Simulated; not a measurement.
**Nb³⁺ in [Kr] 4d2: an all-electron calculation**

Aim: the levels, the sizes of the orbitals and the parts of the energy of the niobium ion Nb3+.

Method: Dirac Kohn-Sham, PBEsol, spin-unpolarised, spherical densities, finite nucleus; open shells fill j = l - 1/2 first. Code: a radial shooting solver on a logarithmic mesh, Libxc functionals.

### 1 The atom as given

| Quantity | Value |
| --- | --- |
| element | niobium (Z = 41) |
| charge | +3 |
| electrons | 38 |
| configuration | [Kr] 4d2 |
| nuclear rms radius | 4.324 fm |

### 2 The calculation

Settings of this run:

```text
Z 41
configuration [Kr] 4d2 5s0 5p0
relativity Dirac
functional pbe_sol,pbe_sol
spin unpolarised
j_filling energy
nucleus finite rms 4.324 fm
c 137.035999084
```

The run is started by

```console
python run_ks.py task.json out
```

The same process makes all the runs of this session.

**Question.** What will this run give?

The runs gave:

| quantity | value |
| --- | --- |
| total energy | -3816.28971 hartree |
| exchange-correlation share of it | 3.04 % |
| −T/E | 1.0351 |
| highest occupied level | 4d3/2, -30.657 eV |
| most extended occupied level | 4d3/2, <r> = 1.70 bohr |
| radius at density 0.001 e/bohr³ | 3.29 bohr |
| maxima of the radial density | 4 |
| ionisation energy, NIST | 37.61 (exp.) eV |

**Reading.** 4 principal shells are occupied and 4 maxima appear in the radial density. Relativity lifts −T/E to 1.035. Minus the highest eigenvalue, 30.657 eV, is 82 % of the tabulated ionisation energy (37.61 eV); the potential of a semilocal functional falls off too fast, so its top eigenvalue is too shallow. Spin polarisation and multiplet splitting are left out.

**Sources of the measured values.**

NIST reports: ionisation energy of Nb³⁺ 37.611 ± 0.022 eV.

Time and hardware: the run behind this took 0.15 s of wall time on one thread (processor not recorded).
